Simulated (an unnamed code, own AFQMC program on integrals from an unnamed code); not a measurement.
# WC+ (doublet): quantum Monte Carlo beside coupled cluster, def2-SVP

How near does AFQMC come to the top of the ladder for WC+ (doublet)?

The runs use the unnamed code, Gaussian basis, and an in-house AFQMC program on its integrals; all values are calculated; def2-SVP, frozen cores.

Plan: PBE (unrestricted); r2SCAN (unrestricted); PBE0 (unrestricted); B3LYP (unrestricted); CCSD(T) on UHF; wB97M-V (unrestricted); B2PLYP (unrestricted); CCSDT(Q) on UHF; CCSD(T) on UHF; CCSD(T) on UHF; PBE (unrestricted); r2SCAN (unrestricted); PBE0 (unrestricted); B3LYP (unrestricted); wB97M-V (unrestricted); B2PLYP (unrestricted); Phaseless AFQMC, CISD trial on UHF; CCSD(T) on ROHF; CCSDT(Q) on ROHF; Phaseless AFQMC, CISD trial on ROHF.

6 further runs of the same task are left out: 6 that didn't finish.

## Step 1: The geometry

The geometry is a PBE0/def2-TZVP stationary point (not a proven minimum) of the parent state, kept for this charge and spin. No spin-orbit coupling is included. Elements past krypton take def2 core potentials.

2 atoms, charge 1, spin multiplicity 2.

Atoms are counted from 1 here; the program's logs count them from 0.

Bond lengths: W1–C2 1.709 Å.

## Step 2: PBE (unrestricted)

Contents of in.yaml:

```yaml
crystal:
  periodic: [false, false, false]
  atoms:
    - {symbol: W, position_ang: [0.000000, 0.000000, 0.000000]}
    - {symbol: C, position_ang: [0.000000, 0.000000, 1.708732]}
basis:
  gaussian: {orbitals: def2-SVP}
total_charge: 1
magnetization: {spin_polarized: true, initial_magnetization: 1}
hamiltonian: {xc: {name: PBE}}
output: {orbitals: {seedname: orbitals}}
```

Launch:

```bash
$ dft run in.yaml --threads 1 --pin off --events-out ev --progress --plain --max-ram 8192MiB --backend cpu
```

What it wrote:

```text
Functional definition: PBE
  name "PBE"
  cite "Perdew, Burke & Ernzerhof, Phys. Rev. Lett. 77, 3865 (1996) doi:10.1103/PhysRevLett.77.3865"
  parent pbe
  parameter kappa = 0.804
  parameter beta = 0.06672455060314922
  exchange = pbe_x(kappa = kappa, mu = beta*pi^2/3)
  correlation = pbe_c(beta = beta)
465 factors; their error is unknown
mean field evaluation 1: about -2815.9296 eV, gradient 8.2e1 eV
mean field evaluation 2: about -2670.6466 eV, gradient 1.2e2 eV
mean field evaluation 4: about -2843.1544 eV, gradient 2.8e1 eV
mean field evaluation 8: about -2846.6042 eV, gradient 6.9e0 eV
mean field evaluation 16: about -2846.8140 eV, gradient 2.5e-3 eV
mean field evaluation 32: about -2737.7899 eV, gradient 9.9e1 eV
mean field evaluation 64: about -2846.8140 eV, gradient 7.7e-4 eV
mean field evaluation 96: about -2845.8980 eV, gradient 1.4e1 eV
mean field evaluation 128: about -2846.8139 eV, gradient 9.9e-2 eV
mean field evaluation 160: about -2815.9296 eV, gradient 8.2e1 eV
mean field evaluation 192: about -2846.3055 eV, gradient 2.9e0 eV
mean field evaluation 224: about -2844.2681 eV, gradient 9.4e0 eV
mean field evaluation 256: about -2846.1319 eV, gradient 3.1e0 eV
mean field -2846.81400846 eV, -104.6184851710 hartree, gradient 1.2e-5 eV, S^2 1.396825; 13 other end points of the search recorded, 0 dependent functions left out
reference -2846.81404865 eV, -104.6184866479 hartree; 10, 9 occupied and 36, 37 virtual orbitals, 465 factors
Total energy: -2846.81404865 eV, -104.6184866479 hartree
```

Run time: 9 s. Hardware: 1 thread of AMD EPYC 7R13 (Zen 3), shared host; peak memory 1.6 GiB.

From the report: ⟨S²⟩ of the determinant 1.397 (pure doublet: 0.75). The determinant is far from a pure spin state, so its energy mixes those of several spin states (harmless only where they are near-degenerate, as at dissociation).

## Step 3: r2SCAN (unrestricted)

in.yaml: that of step 2 with these lines changed.

```diff
@@ -9,3 +9,2 @@
 magnetization: {spin_polarized: true, initial_magnetization: 1}
-hamiltonian: {xc: {name: PBE}}
-output: {orbitals: {seedname: orbitals}}
+hamiltonian: {xc: {name: r2SCAN}}
```

Same command.

What it wrote (excerpt; [...] marks lines left out):

```text
Functional definition: r2SCAN
  name "r2SCAN"
  cite "Furness, Kaplan, Ning, Perdew & Sun, J. Phys. Chem. Lett. 11, 8208 (2020) doi:10.1021/acs.jpclett.0c02405"
  cite "Furness, Kaplan, Ning, Perdew & Sun, J. Phys. Chem. Lett. 11, 9248 (2020) doi:10.1021/acs.jpclett.0c03077"
  parent r2scan
[...]
465 factors; their error is unknown
[...]
mean field -2847.33086620 eV, -104.6374793427 hartree, gradient 1.2e-5 eV, S^2 1.629911; 12 other end points of the search recorded, 0 dependent functions left out
reference -2847.33088176 eV, -104.6374799144 hartree; 10, 9 occupied and 36, 37 virtual orbitals, 465 factors
Total energy: -2847.33088176 eV, -104.6374799144 hartree
```

Wall time 20 s (1 thread of AMD EPYC 7R13 (Zen 3), shared host); peak memory 1.6 GiB.

From the report: ⟨S²⟩ of the determinant 1.630 (pure doublet: 0.75). The determinant is far from a pure spin state, so its energy mixes those of several spin states (harmless only where they are near-degenerate, as at dissociation).

## Step 4: PBE0 (unrestricted)

in.yaml: that of step 3 with these lines changed.

```diff
@@ -9,2 +9,3 @@
 magnetization: {spin_polarized: true, initial_magnetization: 1}
-hamiltonian: {xc: {name: r2SCAN}}
+hamiltonian: {xc: {name: PBE0}}
+output: {orbitals: {seedname: orbitals}}
```

Same command.

What it wrote (excerpt; [...] marks lines left out):

```text
Functional definition: PBE0
  name "PBE0"
  cite "Adamo & Barone, J. Chem. Phys. 110, 6158 (1999) doi:10.1063/1.478522"
  cite "Perdew, Burke & Ernzerhof, Phys. Rev. Lett. 77, 3865 (1996) doi:10.1103/PhysRevLett.77.3865"
  parent pbe
[...]
465 factors; integrals over basis functions are off by at most 6.7e-4 eV
[...]
mean field -2845.36670956 eV, -104.5652979176 hartree, gradient 1.9e-5 eV, S^2 1.533790; 10 other end points of the search recorded, 0 dependent functions left out
reference -2845.36673961 eV, -104.5652990218 hartree; 10, 9 occupied and 36, 37 virtual orbitals, 465 factors
Total energy: -2845.36673961 eV, -104.5652990218 hartree
```

It took 7 s on 1 thread of AMD EPYC 7R13 (Zen 3), shared host; peak memory 1.6 GiB.

From the report: ⟨S²⟩ of the determinant 1.534 (pure doublet: 0.75). The determinant is far from a pure spin state, so its energy mixes those of several spin states (harmless only where they are near-degenerate, as at dissociation).

## Step 5: B3LYP (unrestricted)

in.yaml: that of step 4 with these lines changed.

```diff
@@ -9,3 +9,2 @@
 magnetization: {spin_polarized: true, initial_magnetization: 1}
-hamiltonian: {xc: {name: PBE0}}
-output: {orbitals: {seedname: orbitals}}
+hamiltonian: {xc: {name: B3LYP}}
```

Launched as before.

What it wrote (excerpt; [...] marks lines left out):

```text
Functional definition: B3LYP
  name "B3LYP"
  cite "Stephens, Devlin, Chabalowski & Frisch, J. Phys. Chem. 98, 11623 (1994) doi:10.1021/j100096a001"
  cite "Becke, Phys. Rev. A 38, 3098 (1988) doi:10.1103/PhysRevA.38.3098"
  cite "Lee, Yang & Parr, Phys. Rev. B 37, 785 (1988) doi:10.1103/PhysRevB.37.785"
  cite "Vosko, Wilk & Nusair, Can. J. Phys. 58, 1200 (1980) doi:10.1139/p80-159"
[...]
465 factors; integrals over basis functions are off by at most 6.7e-4 eV
[...]
mean field -2847.61226136 eV, -104.6478204241 hartree, gradient 3.2e-5 eV, S^2 1.429489; 11 other end points of the search recorded, 0 dependent functions left out
reference -2847.61245701 eV, -104.6478276141 hartree; 10, 9 occupied and 36, 37 virtual orbitals, 465 factors
Total energy: -2847.61245701 eV, -104.6478276141 hartree
```

Wall time 7 s (1 thread of AMD EPYC 7R13 (Zen 3), shared host); peak memory 1.6 GiB.

From the report: ⟨S²⟩ of the determinant 1.429 (pure doublet: 0.75). The determinant is far from a pure spin state, so its energy mixes those of several spin states (harmless only where they are near-degenerate, as at dissociation).

## Step 6: CCSD(T) on UHF

in.yaml: that of step 5 with these lines changed.

```diff
@@ -9,2 +9,2 @@
 magnetization: {spin_polarized: true, initial_magnetization: 1}
-hamiltonian: {xc: {name: B3LYP}}
+correlation: {method: ccsd_t, electrons: outside_noble_gas, hamiltonian_folder: ham}
```

Launch:

```bash
$ dft run in.yaml --threads 1 --pin off --events-out ev --progress --plain --max-ram 24576MiB --backend cuda --devices 0, --max-vram 18GiB
```

What it wrote (excerpt; [...] marks lines left out):

```text
Functional definition: HF
  name "HF"
  cite "Fock, Z. Phys. 61, 126 (1930) doi:10.1007/BF01340294"
  parent pbe
[...]
465 factors; integrals over basis functions are off by at most 6.7e-4 eV
[...]
mean field -2823.93147835 eV, -103.7775676998 hartree, gradient 2.4e-6 eV, S^2 2.534186; 43 other end points of the search recorded, 0 dependent functions left out
determinant -2823.93147835 eV, -103.7775676998 hartree, with singles and doubles -2829.76351859 eV, -103.9918912254 hartree
determinant -2823.53768981 eV, -103.7630962379 hartree, with singles and doubles -2829.07618474 eV, -103.9666321725 hartree
determinant -2823.19024864 eV, -103.7503280104 hartree, with singles and doubles -2828.30623704 eV, -103.9383371165 hartree
determinant -2823.00707854 eV, -103.7435966333 hartree, with singles and doubles -2829.24858361 eV, -103.9729677143 hartree
[...]
determinant -2823.93147835 eV, -103.7775676998 hartree, with singles and doubles -2829.84502132 eV, -103.9948863956 hartree
determinant -2823.00707854 eV, -103.7435966333 hartree, with singles and doubles -2829.38086987 eV, -103.9778291445 hartree
determinant -2822.55872415 eV, -103.7271199135 hartree, with singles and doubles -2829.49109194 eV, -103.9818797309 hartree
5 core orbitals not correlated: weight in the atoms' cores, before any rotation towards them, 0.989 or more for the frozen orbitals, at most 0.006 for the correlated occupied ones
reference -2823.93147835 eV, -103.7775676998 hartree; 5, 4 occupied and 36, 37 virtual orbitals, 465 factors
second order -4.66883041 eV of doubles, -0.00000000 eV of singles
cycle   1  -5.91354796 eV  change   -5.0e-6 eV  update   4.3e-6
[...]
cycle   4  -5.91356651 eV  change   -3.5e-6 eV  update   1.0e-6
perturbative correction -0.35316184 eV, -0.0129784582 hartree
Total energy: -2830.19820670 eV, -104.0078657188 hartree
```

Run time: 52 s. Hardware: 1 × NVIDIA H100 80GB HBM3 with 1 thread of AMD EPYC 7R13 (Zen 3), shared host; peak host memory 1.6 GiB.

From the report: ⟨S²⟩ of the determinant 2.534 (pure doublet: 0.75); correlation -6.2667 eV; T1 0.126; largest double amplitude 0.09. The determinant is far from a pure spin state, so its energy mixes those of several spin states (harmless only where they are near-degenerate, as at dissociation).

This run also writes the integrals to the folder ham.

## Step 7: wB97M-V (unrestricted)

in.yaml: that of step 6 with these lines changed.

```diff
@@ -9,2 +9,3 @@
 magnetization: {spin_polarized: true, initial_magnetization: 1}
-correlation: {method: ccsd_t, electrons: outside_noble_gas, hamiltonian_folder: ham}
+hamiltonian: {xc: {name: wB97M-V}}
+output: {orbitals: {seedname: orbitals}}
```

Launch:

```bash
$ dft run in.yaml --threads 1 --pin off --events-out ev --progress --plain --max-ram 8192MiB --backend cpu
```

What it wrote (excerpt; [...] marks lines left out):

```text
Functional definition: wB97M-V
  name "wB97M-V"
  cite "Mardirossian & Head-Gordon, J. Chem. Phys. 144, 214110 (2016) doi:10.1063/1.4952647"
  cite "Becke, J. Chem. Phys. 107, 8554 (1997) doi:10.1063/1.475007"
  cite "Vydrov & Van Voorhis, J. Chem. Phys. 133, 244103 (2010) doi:10.1063/1.3521275"
  # Of w^i u^j: cxij and so on, Table III.
[...]
  gx(w, u) = 1 - cx + cx01*u + cx10*w
  gss(w, u) = css00 + css04*u^4 + css10*w + css20*w^2 + css43*w^4*u^3
  gos(w, u) = cos00 + cos10*w + (cos20 + cos21*u)*w^2 + (cos60 + cos61*u)*w^6
[...]
      + integral(e_c_pw_mod_opposite_spin*gos(b97_w_opposite, b97_u_opposite)) + vv10(b, c)
480 factors; their error is unknown
105 factors; integrals over basis functions are off by at most 8.2e-4 eV
[...]
mean field -2843.96838490 eV, -104.5139104340 hartree, gradient 1.7e-5 eV, S^2 1.293541; 10 other end points of the search recorded, 0 dependent functions left out
reference -2843.96843547 eV, -104.5139122925 hartree; 10, 9 occupied and 36, 37 virtual orbitals, 480 factors
Total energy: -2843.96843547 eV, -104.5139122925 hartree
```

Run time: 28 s. Hardware: 1 thread of AMD EPYC 7R13 (Zen 3), shared host; peak memory 1.6 GiB.

From the report: ⟨S²⟩ of the determinant 1.294 (pure doublet: 0.75). The determinant is far from a pure spin state, so its energy mixes those of several spin states (harmless only where they are near-degenerate, as at dissociation).

## Step 8: B2PLYP (unrestricted)

in.yaml: that of step 7 with these lines changed.

```diff
@@ -9,3 +9,3 @@
 magnetization: {spin_polarized: true, initial_magnetization: 1}
-hamiltonian: {xc: {name: wB97M-V}}
-output: {orbitals: {seedname: orbitals}}
+hamiltonian: {xc: {name: B2PLYP}}
+correlation: {electrons: outside_noble_gas}
```

Launched as before.

What it wrote (excerpt; [...] marks lines left out):

```text
Functional definition: B2PLYP
  name "B2PLYP"
  cite "Grimme, J. Chem. Phys. 124, 034108 (2006) doi:10.1063/1.2148954"
  cite "Becke, Phys. Rev. A 38, 3098 (1988) doi:10.1103/PhysRevA.38.3098"
  cite "Lee, Yang & Parr, Phys. Rev. B 37, 785 (1988) doi:10.1103/PhysRevB.37.785"
[...]
465 factors; integrals over basis functions are off by at most 6.7e-4 eV
[...]
mean field -2838.28792141 eV, -104.3051572513 hartree, gradient 4.5e-6 eV, S^2 1.745148; 18 other end points of the search recorded, 0 dependent functions left out
5 core orbitals not correlated: weight in the atoms' cores, before any rotation towards them, 0.993 or more for the frozen orbitals, at most 0.004 for the correlated occupied ones
reference -2838.28804236 eV, -104.3051616960 hartree; 5, 4 occupied and 36, 37 virtual orbitals, 465 factors
second order -8.64652789 eV of doubles, -0.00000000 eV of singles
Total energy: -2840.62260489 eV, -104.3909552866 hartree
```

Wall time 14 s (1 thread of AMD EPYC 7R13 (Zen 3), shared host); peak memory 1.6 GiB.

From the report: ⟨S²⟩ of the determinant 1.745 (pure doublet: 0.75). The determinant is far from a pure spin state, so its energy mixes those of several spin states (harmless only where they are near-degenerate, as at dissociation).

## Step 9: CCSDT(Q) on UHF

in.yaml: that of step 8 with these lines changed.

```diff
@@ -9,3 +9,2 @@
 magnetization: {spin_polarized: true, initial_magnetization: 1}
-hamiltonian: {xc: {name: B2PLYP}}
-correlation: {electrons: outside_noble_gas}
+correlation: {method: ccsdt_q, electrons: outside_noble_gas}
```

Launch:

```bash
$ dft run in.yaml --threads 1 --pin off --events-out ev --progress --plain --max-ram 24576MiB --backend cuda --devices 0, --max-vram 18GiB
```

What it wrote (excerpt; [...] marks lines left out):

```text
Functional definition: HF
  name "HF"
  cite "Fock, Z. Phys. 61, 126 (1930) doi:10.1007/BF01340294"
  parent pbe
[...]
834 factors; integrals over basis functions are off by at most 2.0e-7 eV
[...]
mean field -2823.93152179 eV, -103.7775692964 hartree, gradient 2.1e-6 eV, S^2 2.534181; 43 other end points of the search recorded, 0 dependent functions left out
determinant -2823.93152179 eV, -103.7775692964 hartree, with singles and doubles -2829.76356069 eV, -103.9918927727 hartree
determinant -2823.53772926 eV, -103.7630976878 hartree, with singles and doubles -2829.07622113 eV, -103.9666335097 hartree
determinant -2823.19028928 eV, -103.7503295038 hartree, with singles and doubles -2828.30627481 eV, -103.9383385043 hartree
determinant -2823.00712667 eV, -103.7435984023 hartree, with singles and doubles -2829.24862926 eV, -103.9729693916 hartree
[...]
determinant -2823.93152179 eV, -103.7775692964 hartree, with singles and doubles -2829.84506348 eV, -103.9948879451 hartree
determinant -2823.00712667 eV, -103.7435984023 hartree, with singles and doubles -2829.38091603 eV, -103.9778308407 hartree
determinant -2822.55877958 eV, -103.7271219505 hartree, with singles and doubles -2829.49114199 eV, -103.9818815701 hartree
5 core orbitals not correlated: weight in the atoms' cores, before any rotation towards them, 0.989 or more for the frozen orbitals, at most 0.006 for the correlated occupied ones
reference -2823.93152179 eV, -103.7775692964 hartree; 5, 4 occupied and 36, 37 virtual orbitals, 834 factors
second order -4.66883725 eV of doubles, -0.00000000 eV of singles
cycle   1  -4.74792356 eV  change   -7.9e-2 eV  update   1.5e-1
[...]
cycle  41  -6.36239449 eV  change   -6.4e-7 eV  update   1.6e-7
perturbative correction -0.08190627 eV, -0.0030099999 hartree
Total energy: -2830.37582256 eV, -104.0143929813 hartree
```

It took 49 s on 1 × NVIDIA H100 80GB HBM3 with 1 thread of AMD EPYC 7R13 (Zen 3), shared host; peak host memory 1.6 GiB.

From the report: ⟨S²⟩ of the determinant 2.534 (pure doublet: 0.75); correlation -6.4443 eV; T1 0.145; largest double amplitude 0.10. The determinant is far from a pure spin state, so its energy mixes those of several spin states (harmless only where they are near-degenerate, as at dissociation).

## Step 10: CCSD(T) on UHF

Contents of in.yaml:

```yaml
crystal:
  periodic: [false, false, false]
  atoms:
    - {symbol: W, position_ang: [0.000000, 0.000000, 0.000000]}
    - {symbol: C, position_ang: [0.000000, 0.000000, 1.708732]}
basis:
  gaussian: {orbitals: def2-TZVPP}
total_charge: 1
magnetization: {spin_polarized: true, initial_magnetization: 1}
correlation: {method: ccsd_t, electrons: outside_noble_gas}
```

Same command.

What it wrote (excerpt; [...] marks lines left out):

```text
Functional definition: HF
  name "HF"
  cite "Fock, Z. Phys. 61, 126 (1930) doi:10.1007/BF01340294"
  parent pbe
[...]
569 factors; integrals over basis functions are off by at most 1.1e-3 eV
[...]
mean field -2825.49416772 eV, -103.8349954749 hartree, gradient 6.6e-6 eV, S^2 2.521924; 43 other end points of the search recorded, 0 dependent functions left out
determinant -2825.49416772 eV, -103.8349954749 hartree, with singles and doubles -2832.38266062 eV, -104.0881429199 hartree
determinant -2825.09555243 eV, -103.8203466331 hartree, with singles and doubles -2831.72730487 eV, -104.0640590401 hartree
determinant -2824.81129486 eV, -103.8099003602 hartree, with singles and doubles -2830.99333358 eV, -104.0370860927 hartree
determinant -2824.62570492 eV, -103.8030800558 hartree, with singles and doubles -2831.93979204 eV, -104.0718677997 hartree
[...]
determinant -2824.23332910 eV, -103.7886605104 hartree, with singles and doubles -2832.14474522 eV, -104.0793996901 hartree
determinant -2824.01552419 eV, -103.7806563275 hartree, with singles and doubles -2832.33973833 eV, -104.0865655548 hartree
determinant -2823.91509045 eV, -103.7769654555 hartree, with singles and doubles -2832.38093209 eV, -104.0880793974 hartree
determinant -2823.91509045 eV, -103.7769654555 hartree, with singles and doubles -2832.41482228 eV, -104.0893248390 hartree
5 core orbitals not correlated: weight in the atoms' cores, before any rotation towards them, 0.989 or more for the frozen orbitals, at most 0.007 for the correlated occupied ones
reference -2825.49416772 eV, -103.8349954749 hartree; 5, 4 occupied and 77, 78 virtual orbitals, 569 factors
second order -5.83911428 eV of doubles, -0.00000000 eV of singles
cycle   1  -7.01639797 eV  change    2.0e-6 eV  update   3.4e-6
perturbative correction -0.52115802 eV, -0.0191522040 hartree
Total energy: -2833.03172371 eV, -104.1119955484 hartree
```

Wall time 75 s (1 × NVIDIA H100 80GB HBM3 with 1 thread of AMD EPYC 7R13 (Zen 3), shared host); peak host memory 1.6 GiB.

From the report: ⟨S²⟩ of the determinant 2.522 (pure doublet: 0.75); correlation -7.5376 eV; T1 0.131; largest double amplitude 0.07. The determinant is far from a pure spin state, so its energy mixes those of several spin states (harmless only where they are near-degenerate, as at dissociation).

## Step 11: CCSD(T) on UHF

in.yaml: that of step 10 with these lines changed.

```diff
@@ -6,3 +6,3 @@
 basis:
-  gaussian: {orbitals: def2-TZVPP}
+  gaussian: {orbitals: "def2-QZVPP.json"}
 total_charge: 1
```

The command is unchanged.

What it wrote (excerpt; [...] marks lines left out):

```text
Functional definition: HF
  name "HF"
  cite "Fock, Z. Phys. 61, 126 (1930) doi:10.1007/BF01340294"
  parent pbe
[...]
855 factors; integrals over basis functions are off by at most 1.1e-3 eV
[...]
mean field -2825.57020925 eV, -103.8377899496 hartree, gradient 1.2e-6 eV, S^2 2.523375; 43 other end points of the search recorded, 0 dependent functions left out
determinant -2825.57020925 eV, -103.8377899496 hartree, with singles and doubles -2832.78545696 eV, -104.1029454124 hartree
determinant -2825.16655834 eV, -103.8229560523 hartree, with singles and doubles -2832.12761442 eV, -104.0787701448 hartree
determinant -2824.88686998 eV, -103.8126776948 hartree, with singles and doubles -2831.38507082 eV, -104.0514821710 hartree
determinant -2824.70962535 eV, -103.8061640746 hartree, with singles and doubles -2832.36374754 eV, -104.0874478768 hartree
[...]
determinant -2824.70962535 eV, -103.8061640746 hartree, with singles and doubles -2832.40779745 eV, -104.0890666813 hartree
determinant -2824.33045845 eV, -103.7922299482 hartree, with singles and doubles -2832.53359224 eV, -104.0936895547 hartree
determinant -2824.31889626 eV, -103.7918050455 hartree, with singles and doubles -2832.51825939 eV, -104.0931260828 hartree
determinant -2823.99578780 eV, -103.7799310287 hartree, with singles and doubles -2832.83265523 eV, -104.1046799168 hartree
5 core orbitals not correlated: weight in the atoms' cores, before any rotation towards them, 0.989 or more for the frozen orbitals, at most 0.007 for the correlated occupied ones
reference -2825.57020925 eV, -103.8377899496 hartree; 5, 4 occupied and 128, 129 virtual orbitals, 855 factors
second order -6.18361388 eV of doubles, -0.00000000 eV of singles
cycle   1  -7.30997491 eV  change    4.6e-7 eV  update   4.0e-6
perturbative correction -0.56636776 eV, -0.0208136312 hartree
Total energy: -2833.44655191 eV, -104.1272402037 hartree
```

Run time: 1.8 min. Hardware: 1 × NVIDIA H100 80GB HBM3 with 1 thread of AMD EPYC 7R13 (Zen 3), shared host; peak host memory 1.6 GiB.

From the report: ⟨S²⟩ of the determinant 2.523 (pure doublet: 0.75); correlation -7.8763 eV; T1 0.132; largest double amplitude 0.06. The determinant is far from a pure spin state, so its energy mixes those of several spin states (harmless only where they are near-degenerate, as at dissociation).

(Part 1 of 2 ends here.)
